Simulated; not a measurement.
**Mn⁺ in [Ar] 3d5 4s1: an all-electron calculation**

Aim: the levels, the sizes of the orbitals and the parts of the energy of the manganese ion Mn+.

Method: Dirac Kohn-Sham, HCTH/407, spin-unpolarised, spherical densities, finite nucleus; open shells fill j = l - 1/2 first. Code: a radial shooting solver on a logarithmic mesh, Libxc functionals.

## (1) What is computed

```
element            : manganese (Z = 25)
charge             : +1
electrons          : 24
configuration      : [Ar] 3d5 4s1
nuclear rms radius : 3.7057 fm
```

## (2) Self-consistent calculation

The run's settings:

```text
Z 25
configuration [Ar] 3d5 4s1
relativity Dirac
functional hcth_407
spin unpolarised
j_filling energy
nucleus finite rms 3.7057 fm
c 137.035999084
```

Started as:

```sh
$ python run_ks.py task.json out
```

This one command runs every case of the session in turn.

What does the calculation give?

The runs gave:

| quantity | value |
| --- | --- |
| total energy | -1158.67384 hartree |
| exchange-correlation share of it | 4.53 % |
| −T/E | 1.0126 |
| highest occupied level | 4s1/2, -11.761 eV |
| most extended occupied level | 4s1/2, <r> = 2.85 bohr |
| radius at density 0.001 e/bohr³ | 3.96 bohr |
| maxima of the radial density | 3 |
| ionisation energy, NIST | 15.640 (exp.) eV |

The radial density shows 3 maxima for 4 occupied principal shells; where shells overlap, one shows as a shoulder or not at all. Relativity lifts −T/E to 1.013. Minus the highest eigenvalue, 11.761 eV, is 75 % of the tabulated ionisation energy (15.640 eV); the potential of a semilocal functional falls off too fast, so its top eigenvalue is too shallow. Spin polarisation and multiplet splitting are left out.

**Sources of the measured values.**

NIST reports: ionisation energy of Mn⁺ 15.64 eV.

The run behind this took 0.11 s (wall time) on one thread (processor not recorded).
